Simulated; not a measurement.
# Ge2Sb2Te5 (Cm): a series of runs, part 2 of 2

## (4) Single point, PBE (strained by +1 %)

File input.yaml:

```yaml
crystal:
  lattice:
    - [6.82380597, -3.03181032, 0.0]
    - [6.85446603, 3.10020168, 0.0]
    - [-6.830977, -0.034154885, 6.847609]
  atoms:
    - { symbol: Te, position: [0.594702, 0.594702, 0.386433] }
    - { symbol: Te, position: [0.795288, 0.795288, 0.196112] }
    - { symbol: Te, position: [0.008324, 0.008324, 0.006435] }
    - { symbol: Te, position: [0.206519, 0.206519, 0.809803] }
    - { symbol: Te, position: [0.399959, 0.399959, 0.597118] }
    - { symbol: Sb, position: [0.901708, 0.901708, 0.587873] }
    - { symbol: Sb, position: [0.11187, 0.11187, 0.417352] }
    - { symbol: Ge, position: [0.284287, 0.284287, 0.18783] }
    - { symbol: Ge, position: [0.497343, 0.497343, 0.011044] }
hamiltonian:
  xc: pbe
  pseudopotentials: { kind: paw }
kpoints:
  mp_grid: { grid: [4, 4, 3] }
scf:
  occupations: { method: fermi_dirac, width: 0.05 }
output:
  forces: true
  stress: true
  eigenvalues: true
```

Potentials or basis: built-in PAW.

On the command line:

```bash
> dft run input.yaml --threads 4 --pin off --max-ram 11264MiB --backend cpu --events-out ev --progress --plain --runs-dir out
```

The log of the run:

```text
Warning: RAYON_NUM_THREADS=4 ignored (pool sized by the plan → 4); use --threads N
[... 79 lines left out ...]
  k-point 2: bands = ["-28.6452", "-28.6307", "-28.6065", "-28.5913", "-28.5781", "-28.5596", "-28.5587", "-28.5498", "-28.5301", "-28.5269", "-28.5135", "-28.5111", "-28.5079", "-28.5024", "-28.5019", "-28.4422", "-28.4398", "-28.4114", "-28.4075", "-28.4029", "-28.2566", "-28.2522", "-28.0930", "-28.0899", "-28.0420", "-21.3156", "-21.3116", "-21.3096", "-21.3033", "-21.3024", "-21.2997", "-21.2989", "-21.2979", "-21.2920", "-21.2901", "-16.5857", "-16.5829", "-16.5800", "-16.5755", "-16.5703", "-16.5660", "-16.5633", "-16.5602", "-16.5588", "-16.5556", "-4.3467", "-2.8972", "-2.7679", "-2.6976", "-2.3802", "-1.2194", "-0.6175", "0.0136", "1.5503", "3.5299", "4.0283", "4.3288", "4.5862", "4.9722", "5.1340", "5.4066", "5.8445", "6.0077", "6.3229", "6.5896", "6.8423", "7.1588", "7.7075", "7.8490", "9.2547", "9.4317", "9.6784", "10.3092", "10.7142", "10.8560", "11.1229", "11.2777", "11.8869", "11.9250", "12.3152", "12.7983", "13.1129", "13.2881"]
  k-point 25: bands = ["-28.6454", "-28.6307", "-28.6066", "-28.5915", "-28.5781", "-28.5596", "-28.5587", "-28.5498", "-28.5301", "-28.5269", "-28.5135", "-28.5111", "-28.5079", "-28.5024", "-28.5019", "-28.4422", "-28.4398", "-28.4114", "-28.4075", "-28.4029", "-28.2566", "-28.2522", "-28.0930", "-28.0899", "-28.0420", "-21.3157", "-21.3117", "-21.3089", "-21.3032", "-21.3021", "-21.2995", "-21.2993", "-21.2980", "-21.2919", "-21.2900", "-16.5858", "-16.5827", "-16.5799", "-16.5756", "-16.5703", "-16.5660", "-16.5633", "-16.5603", "-16.5588", "-16.5556", "-4.1606", "-3.6773", "-2.8349", "-2.5564", "-2.4353", "-0.5796", "0.0531", "0.8667", "1.4021", "2.9447", "3.2489", "3.9957", "4.4326", "4.5894", "4.6551", "5.3419", "5.5397", "5.6464", "6.0723", "6.7391", "7.1770", "7.2999", "7.4685", "7.8910", "8.7382", "9.2163", "10.2098", "10.7347", "11.0088", "11.4138", "11.7165", "11.9921", "12.1823", "12.3432", "12.4598", "12.8749", "13.0402", "13.2301"]
```

Wall time 16 s (4 threads of Arm Neoverse V2, shared host); peak memory 1 GiB.

What came out:

* Free energy: -56459.2928 eV
* Pressure: -0.1 GPa
* Largest force: 0.159 eV/Å
* Band gap on the k mesh: none (metal or under the smearing width)

Forces on the atoms (eV/Å):
```
Te   0.033  0.018  0.027
Te   0.055 -0.011 -0.020
Te  -0.007  0.016 -0.015
Te   0.046  0.002 -0.029
Te   0.046 -0.002 -0.042
Sb   0.013 -0.004 -0.077
Sb   0.021  0.001  0.064
Ge  -0.157 -0.008  0.024
Ge  -0.050 -0.012  0.068
```

Stress tensor (GPa, compression positive):
```
-0.19 -0.15 -0.10
-0.15 -0.11  0.00
-0.10  0.00 -0.13
```

Levels at points of the mesh, in eV from the Fermi level:
```
             k point  band 67  band 68  band 69  band 70  band 71  band 72
  (0.00, 0.00, 0.00)    -0.54    -0.46    -0.45     1.00     1.30     2.39
 (0.00, -0.50, 0.00)    -0.73    -0.59    -0.06     0.00     0.53     0.65
 (-0.50, 0.00, 0.00)    -0.75    -0.59    -0.04     0.04     0.53     0.65
(-0.50, -0.50, 0.00)    -0.89    -0.84    -0.83     2.10     2.59     2.77
```

The run has no spin-orbit coupling, so splittings on Sb, Te are missing.

## (5) Relaxation of cell and atoms, revPBE

Edit input.yaml of step 4 so:

```diff
@@ -2,5 +2,5 @@
   lattice:
-    - [6.82380597, -3.03181032, 0.0]
-    - [6.85446603, 3.10020168, 0.0]
-    - [-6.830977, -0.034154885, 6.847609]
+    - [6.839136, -3.066006, 0.0]
+    - [6.839136, 3.066006, 0.0]
+    - [-6.830977, 0.0, 6.847609]
   atoms:
@@ -16,3 +16,3 @@
 hamiltonian:
-  xc: pbe
+  xc: revpbe
   pseudopotentials: { kind: paw }
@@ -26 +26,5 @@
   eigenvalues: true
+relax:
+  f_tol: 0.01
+  max_steps: 40
+  cell: { stress_tol: 0.05 }
```

On the command line:

```bash
> dft run input.yaml --threads 4 --pin off --max-ram 11264MiB --backend cpu --events-out ev --progress --plain --runs-dir out
```

It took 5.1 min on 4 threads of Arm Neoverse N1, shared host; peak memory 1.2 GiB.

It converged, with:

```yaml
Free_energy: -56511.4714 eV
Relaxed_volume: 33.73 Å³/atom
Relaxed_cell: a = 7.746 Å, b = 7.746 Å, c = 10.089 Å, α = 131.84°, β = 131.84°, γ = 46.92°
Space_group_after_relaxing_to_0.05_Å: Cm (No. 8)
Energy_gained_by_relaxing: 11.4 meV/atom
Ionic_steps: 13
Pressure_after_relaxing: 0.0 GPa
Largest_force_after_relaxing: 0.007 eV/Å
Band_gap_on_the_k_mesh: 0.23 eV, direct
```

Forces in eV/Å, atoms in the order of the input:
```
Te  -0.007  0.000 -0.002
Te   0.002  0.000 -0.001
Te  -0.003  0.000 -0.001
Te   0.003  0.000  0.003
Te   0.001  0.000  0.001
Sb   0.004  0.000  0.001
Sb  -0.001  0.000 -0.001
Ge   0.002  0.000  0.000
Ge  -0.001  0.000 -0.002
```

Step by step:
```csv
step,energy change (eV),largest force (eV/Å),volume (Å³)
1,0.0000,0.1584,287.17
2,-0.0240,0.1637,294.62
3,-0.0374,0.1180,295.13
4,-0.0508,0.1395,296.50
5,-0.0608,0.2933,298.59
6,-0.0818,0.0966,299.48
7,-0.0870,0.1093,300.44
8,-0.0888,0.1070,305.33
9,-0.0967,0.1149,305.08
10,-0.0997,0.0292,303.70
11,-0.1002,0.0176,303.71
12,-0.1003,0.0070,303.57
13,-0.1027,0.0070,303.57
```

Final structure:
```xyz
9
Lattice="7.1049 -3.0842 -0.1208 7.1049 3.0842 -0.1208 -7.2175 0.0000 7.0494" Properties=species:S:1:pos:R:3 pbc="T T T"
Te    5.8108    0.0000    2.4890
Te    9.9802    0.0000    1.2740
Te    0.1575    0.0000   -0.0313
Te   -2.7640    0.0000    5.6234
Te    1.4152    0.0000    4.0866
Sb    8.4638    0.0000    3.8549
Sb   -1.5616    0.0000    3.0335
Ge    2.4737    0.0000    1.4415
Ge    6.9261    0.0000   -0.1318
```

Levels at points of the mesh, in eV from the valence-band top:
```tsv
k point	band 67	band 68	band 69	band 70	band 71	band 72
(0.00, 0.00, 0.00)	-0.65	-0.58	-0.43	1.09	1.48	2.19
(0.00, -0.50, 0.00)	-0.58	-0.40	0.00	0.23	0.69	0.89
(-0.50, -0.50, 0.00)	-0.88	-0.85	-0.60	2.23	2.54	2.66
```

Caveat: odd divisions of the mesh miss points on the zone boundary, where band edges often lie, so the gap on the mesh can be too wide; the plane-wave basis is chosen anew once the cell has moved, so the energies of steps on either side of that aren't comparable; spin-orbit coupling is left out, which moves the levels of the heavy elements; the PAW data sets come from PBE, with cores solved anew for the run's functional, which leaves a small shift of forces and pressure.

## (6) Overview

```csv
task,level,cell,k mesh,gap on the mesh (eV),pressure (GPa),relaxed volume (Å³/atom),largest force (eV/Å)
single point,PBE,strained by +4 %,4 × 4 × 3,none,-0.1,-,0.16
relaxation of cell and atoms,RPBE+D3(BJ),relaxed,5 × 5 × 4,none,0.0,19.42,0.01
single point,PBE,strained by +1 %,4 × 4 × 3,none,-0.1,-,0.16
relaxation of cell and atoms,revPBE,relaxed,4 × 4 × 3,0.23,0.0,33.73,0.01
```

Alike in all rows: potentials or basis built-in PAW; no spin polarisation; cutoff (eV) 420; smearing fermi-dirac 0.05 eV.

Caveats: the plane-wave basis is chosen anew once the cell has moved, so the energies of steps on either side of that aren't comparable (some runs); the PAW data sets come from PBE, with cores solved anew for the run's functional, which leaves a small shift of forces and pressure (some runs); the volume moved by over 15 % (some runs); pairwise dispersion overbinds metals, which lowers pressure and volume (some runs); odd divisions of the mesh miss points on the zone boundary, where band edges often lie, so the gap on the mesh can be too wide (some runs); spin-orbit coupling is left out, which moves the levels of the heavy elements (some runs).

Total energies depend on the potentials used, so only differences within one code and one set of settings carry meaning.
